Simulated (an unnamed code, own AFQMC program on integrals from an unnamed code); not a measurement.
# AlGeH₂ (doublet): AFQMC on the coupled-cluster ladder, cc-pVDZ, part 2 of 2

unnamed code, Gaussian basis, and an in-house AFQMC program on its integrals; all values are calculated; cc-pVDZ, frozen cores. Earlier steps stand in the parts before.

**9. CCSDT(Q) on UHF**

The input, in.yaml:

```yaml
crystal:
  periodic: [false, false, false]
  atoms:
    - {symbol: Ge, position_ang: [0.000000, 0.000000, 0.733436]}
    - {symbol: Al, position_ang: [0.000000, 0.000000, -1.780769]}
    - {symbol: H, position_ang: [0.000000, -1.374627, -2.593847]}
    - {symbol: H, position_ang: [0.000000, 1.374627, -2.593847]}
basis:
  gaussian: {orbitals: cc-pVDZ}
magnetization: {spin_polarized: true, initial_magnetization: 1}
correlation: {method: ccsdt_q, electrons: outside_noble_gas}
```

Command:

```console
$ dft run in.yaml --threads 1 --pin off --events-out ev --progress --plain --max-ram 1843MiB
```

Standard output (excerpt; [...] marks lines left out):

```text
Functional definition: HF
  name "HF"
  cite "Fock, Z. Phys. 61, 126 (1930) doi:10.1007/BF01340294"
  parent pbe
[...]
1050 factors; integrals over basis functions are off by at most 2.1e-7 eV
[...]
mean field -63085.98334335 eV, -2318.3671266528 hartree, gradient 2.2e-6 eV, S^2 1.156635; 30 other end points of the search recorded, 0 dependent functions left out
determinant -63085.98334335 eV, -2318.3671266528 hartree, with singles and doubles -63090.07513326 eV, -2318.5174971585 hartree
determinant -63085.77841674 eV, -2318.3595957387 hartree, with singles and doubles -63089.73102332 eV, -2318.5048513512 hartree
determinant -63085.60067149 eV, -2318.3530637213 hartree, with singles and doubles -63089.77695575 eV, -2318.5065393371 hartree
determinant -63085.18661425 eV, -2318.3378473983 hartree, with singles and doubles -63089.13513273 eV, -2318.4829527762 hartree
[...]
determinant -63085.77841674 eV, -2318.3595957387 hartree, with singles and doubles -63089.75815712 eV, -2318.5058485001 hartree
determinant -63085.60067149 eV, -2318.3530637213 hartree, with singles and doubles -63089.77715302 eV, -2318.5065465866 hartree
determinant -63085.91580341 eV, -2318.3646446058 hartree, with singles and doubles -63090.13014937 eV, -2318.5195189633 hartree
19 core orbitals not correlated: weight in the atoms' cores, before any rotation towards them, 1.000 or more for the frozen orbitals, at most 0.000 for the correlated occupied ones
reference -63085.98334335 eV, -2318.3671266528 hartree; 5, 4 occupied and 31, 32 virtual orbitals, 1050 factors
second order -3.04169561 eV of doubles, -0.00000000 eV of singles
cycle   1  -3.71348573 eV  change   -6.7e-1 eV  update   8.3e-2
[...]
cycle  38  -4.27657699 eV  change   -2.7e-7 eV  update   2.0e-7
perturbative correction -0.00630671 eV, -0.0002317674 hartree
Total energy: -63090.26622706 eV, -2318.5245197260 hartree
```

It took 56 s on 1 thread of Arm Neoverse V1, shared host; peak memory 0.26 GiB.

From the report: ⟨S²⟩ of the determinant 1.157 (pure doublet: 0.75); correlation -4.2829 eV; T1 0.100; largest double amplitude 0.10.

**10. Phaseless AFQMC, CISD trial on UHF**

It reads the integrals that the CCSD(T) run on this determinant wrote.

Command:

```console
$ afqmc ham --method phaseless --trial cisd --walkers 60 --populations 1 --least-time 40 --time-step 0.005 --steps-per-block 50 --equilibration-blocks 28 --max-blocks 300 --target-error 0.00036 --factor-cut 1e-05 --start spin_pure --seed 2937 --release-times 0.24,0.51,0.99,1.62,2.4 --release-step 0.03 --release-every 4 --taylor-order 6
```

Standard output:

```text
orbitals 36  electrons 5 4  factors 271 of 595
reference energy -2318.36712492 Eh
CCSD correlation -0.15189477 Eh in 19 cycles, weight of the determinant in the CISD state 0.7684
energy of the start -2318.500886 Eh
 block  time / (1/Eh)  mean weight  energy / Eh
     1     0.250  0.9989  -2318.505977
     2     0.500  1.0006  -2318.510152
     3     0.750  0.9980  -2318.514477
     4     1.000  0.9988  -2318.515131
     5     1.250  0.9995  -2318.517401
     6     1.500  0.9995  -2318.516604
     7     1.750  1.0003  -2318.518995
     8     2.000  1.0009  -2318.519837
     9     2.250  1.0002  -2318.522146
    10     2.500  0.9995  -2318.523197
    13     3.250  0.9998  -2318.522927
    17     4.250  0.9988  -2318.524416
    21     5.250  1.0004  -2318.522971
    25     6.250  1.0000  -2318.524957
    29     7.250  0.9998  -2318.521417
    33     8.250  0.9972  -2318.518417
    37     9.250  1.0005  -2318.521914
    41    10.250  1.0003  -2318.528025
    45    11.250  1.0012  -2318.532076
    49    12.250  1.0001  -2318.523357
    53    13.250  0.9991  -2318.522276
    57    14.250  1.0006  -2318.522871
    61    15.250  1.0014  -2318.524861
    65    16.250  0.9993  -2318.523270
    69    17.250  1.0001  -2318.528150
    73    18.250  0.9981  -2318.524038
    77    19.250  1.0003  -2318.524609
    81    20.250  0.9983  -2318.528583
    85    21.250  0.9992  -2318.520869
    89    22.250  0.9987  -2318.525976
    93    23.250  0.9982  -2318.525107
    97    24.250  1.0005  -2318.523621
   101    25.250  0.9981  -2318.522058
   105    26.250  1.0001  -2318.518205
   109    27.250  0.9982  -2318.521996
   113    28.250  0.9991  -2318.523758
   117    29.250  0.9960  -2318.521964
   121    30.250  1.0018  -2318.522982
   125    31.250  1.0005  -2318.523575
   129    32.250  1.0006  -2318.523463
   133    33.250  1.0013  -2318.524372
   137    34.250  1.0003  -2318.525255
   141    35.250  1.0004  -2318.529586
   145    36.250  0.9995  -2318.522879
   149    37.250  1.0021  -2318.527965
   153    38.250  0.9993  -2318.524916
   157    39.250  1.0021  -2318.527047
   161    40.250  1.0009  -2318.525338
   165    41.250  1.0008  -2318.522159
   169    42.250  1.0027  -2318.522271
   173    43.250  0.9990  -2318.532229
   177    44.250  1.0001  -2318.518845
   181    45.250  1.0007  -2318.524729
   185    46.250  1.0025  -2318.523207
blocks merged  error / Eh  count
     1  0.000232  160
     2  0.000289  80
     4  0.000359  40
     8  0.000335  20
    16  0.000337  10
released: time / (1/Eh)  energy / Eh  error  mean overlap
  0.24  -2318.523905  0.000509  1.0074
  0.51  -2318.524044  0.000555  1.0231
  0.99  -2318.524758  0.000574  1.0129
  1.62  -2318.525425  0.000704  0.9672
  2.40  -2318.525290  0.000672  0.9689
energy -2318.524263 +/- 0.000359 Eh
```

Energy -63090.2592 ± 0.0098 eV. Caveats: constraint bias not in the error.

**11. Phaseless AFQMC, single-determinant trial on UHF**

It reads the integrals that the CCSD(T) run on this determinant wrote.

Command:

```console
$ afqmc ham --method phaseless --trial hf --walkers 120 --populations 1 --least-time 40 --time-step 0.005 --steps-per-block 20 --equilibration-blocks 112 --max-blocks 600 --target-error 0.00108 --factor-cut 1e-05 --start spin_pure --seed 8155 --taylor-order 6
```

Standard output:

```text
orbitals 36  electrons 5 4  factors 271 of 595
reference energy -2318.36712492 Eh
CCSD correlation -0.15189477 Eh in 19 cycles, weight of the determinant in the CISD state 0.7684
energy of the start -2318.369825 Eh
 block  time / (1/Eh)  mean weight  energy / Eh
     1     0.100  0.9994  -2318.391208
     2     0.200  1.0025  -2318.406075
     3     0.300  1.0015  -2318.422697
     4     0.400  1.0024  -2318.433370
     5     0.500  0.9999  -2318.444627
     6     0.600  0.9996  -2318.453235
     7     0.700  1.0002  -2318.461978
     8     0.800  1.0015  -2318.469038
     9     0.900  0.9992  -2318.477751
    10     1.000  1.0003  -2318.483276
    18     1.800  1.0018  -2318.503762
    35     3.500  0.9994  -2318.516999
    52     5.200  1.0005  -2318.525178
    69     6.900  1.0013  -2318.509515
    86     8.600  0.9998  -2318.519071
   103    10.300  0.9995  -2318.530601
   120    12.000  1.0004  -2318.531889
   137    13.700  0.9974  -2318.518575
   154    15.400  0.9997  -2318.519057
   171    17.100  0.9988  -2318.512892
   188    18.800  1.0009  -2318.529279
   205    20.500  1.0015  -2318.523054
   222    22.200  1.0001  -2318.535025
   239    23.900  1.0002  -2318.527623
   256    25.600  0.9993  -2318.527968
   273    27.300  0.9984  -2318.520294
   290    29.000  1.0004  -2318.508256
   307    30.700  0.9998  -2318.527255
   324    32.400  1.0004  -2318.529699
   341    34.100  0.9991  -2318.524374
   358    35.800  1.0009  -2318.513774
   375    37.500  1.0007  -2318.528823
   392    39.200  0.9986  -2318.524410
   409    40.900  1.0003  -2318.510383
   426    42.600  1.0008  -2318.530867
   443    44.300  1.0002  -2318.510076
   460    46.000  1.0002  -2318.523141
   477    47.700  1.0007  -2318.517843
   494    49.400  0.9984  -2318.516194
   511    51.100  1.0001  -2318.511510
   528    52.800  0.9998  -2318.518796
   545    54.500  0.9994  -2318.506017
   562    56.200  0.9996  -2318.530726
   579    57.900  1.0007  -2318.536612
   596    59.600  0.9997  -2318.528917
   613    61.300  0.9994  -2318.529354
   630    63.000  0.9990  -2318.512064
   647    64.700  0.9988  -2318.519510
   664    66.400  0.9991  -2318.512994
   681    68.100  0.9999  -2318.517525
   698    69.800  1.0008  -2318.532089
blocks merged  error / Eh  count
     1  0.000375  600
     2  0.000495  300
     4  0.000644  150
     8  0.000827  75
    16  0.001011  37
    32  0.001192  18
    64  0.001207  9
energy -2318.521180 +/- 0.001192 Eh
```

Energy -63090.1753 ± 0.0324 eV. Caveats: constraint bias not in the error.

**12. Free-projection AFQMC, CISD trial on UHF**

It reads the integrals that the CCSD(T) run on this determinant wrote.

Command:

```console
$ afqmc ham --method free --trial cisd --walkers 60 --time-step 0.03 --max-blocks 80 --target-error 0.00036 --factor-cut 1e-05 --seed 7590 --times 0,0.3,0.6,1.2,1.8,2.4,3.6,4.8,6 --taylor-order 8
```

Standard output:

```text
orbitals 36  electrons 5 4  factors 271 of 595
reference energy -2318.36712492 Eh
CCSD correlation -0.15189477 Eh in 19 cycles, weight of the determinant in the CISD state 0.7684
repeat  energy at the last time / Eh  error
    10  -2318.520724  0.001259
    20  -2318.522424  0.001223
    30  -2318.523480  0.001293
    40  -2318.524121  0.001071
    50  -2318.524329  0.000949
    60  -2318.524209  0.000827
    70  -2318.524600  0.000762
    80  -2318.524557  0.000709
time / (1/Eh)  energy / Eh  error  mean overlap
  0.00  -2318.518911  0.000153  1.3009
  0.30  -2318.520921  0.000156  1.2945
  0.60  -2318.522075  0.000190  1.2935
  1.20  -2318.522973  0.000211  1.3084
  1.80  -2318.523780  0.000285  1.3145
  2.40  -2318.523413  0.000337  1.3428
  3.60  -2318.523993  0.000442  1.3363
  4.80  -2318.524057  0.000416  1.3513
  6.00  -2318.524557  0.000709  1.3074
energy -2318.524557 +/- 0.000709 Eh
```

Hardware: 1 thread of Arm Neoverse V1, shared host.

Energy -63090.2672 ± 0.0193 eV. Caveats: remainder of the start not in the error; start is not spin pure; error above the target.

**13. All levels side by side**

On the UHF determinant, counted from CCSDT(Q) (a yardstick, not exact):

```
                                                             level  energy (eV)  from CCSDT(Q) (kcal/mol)  statistical error (kcal/mol)
                                                                HF  -63085.9833                    +98.77                                       
                                                               MP2  -63089.0250                    +28.62                                       
                                                              CCSD  -63090.1166                     +3.45                                       
                                                           CCSD(T)  -63090.2241                     +0.97                                       
                                                          CCSDT(Q)  -63090.2662                      0.00                                       
               Phaseless AFQMC, CISD trial, step 0.005, 60 walkers  -63090.2592                     +0.16                          0.23
Phaseless AFQMC, single-determinant trial, step 0.005, 120 walkers  -63090.1753                     +2.10                          0.75
          Free-projection AFQMC, CISD trial, step 0.03, 60 walkers  -63090.2672                     -0.02                          0.44
```

The functionals' totals stand on their own zeros and serve differences with other points: PBE -63132.278 eV; r2SCAN -63143.523 eV; PBE0 -63134.431 eV; B3LYP -63146.723 eV; wB97M-V -63141.023 eV; B2PLYP -63130.028 eV.

**14. What came out**

The summary covers parts 1 to 2.

```
                                                      quantity                  value
                                  CCSD(T) on UHF from CCSDT(Q)         +0.97 kcal/mol
              Phaseless AFQMC, CISD trial on UHF from CCSDT(Q)  +0.16 ± 0.23 kcal/mol
Phaseless AFQMC, single-determinant trial on UHF from CCSDT(Q)  +2.10 ± 0.75 kcal/mol
        Free-projection AFQMC, CISD trial on UHF from CCSDT(Q)  -0.02 ± 0.44 kcal/mol
```

In words: On UHF the phaseless walk with the CISD trial lies +0.16 kcal/mol from CCSDT(Q), within three error bars. Free projection has no constraint; at the last time it gives -0.02 ± 0.44 kcal/mol, and from a start that isn't spin pure other spins can mix in. Error bars are statistical and leave out the constraint, the time step and what remains of the start.
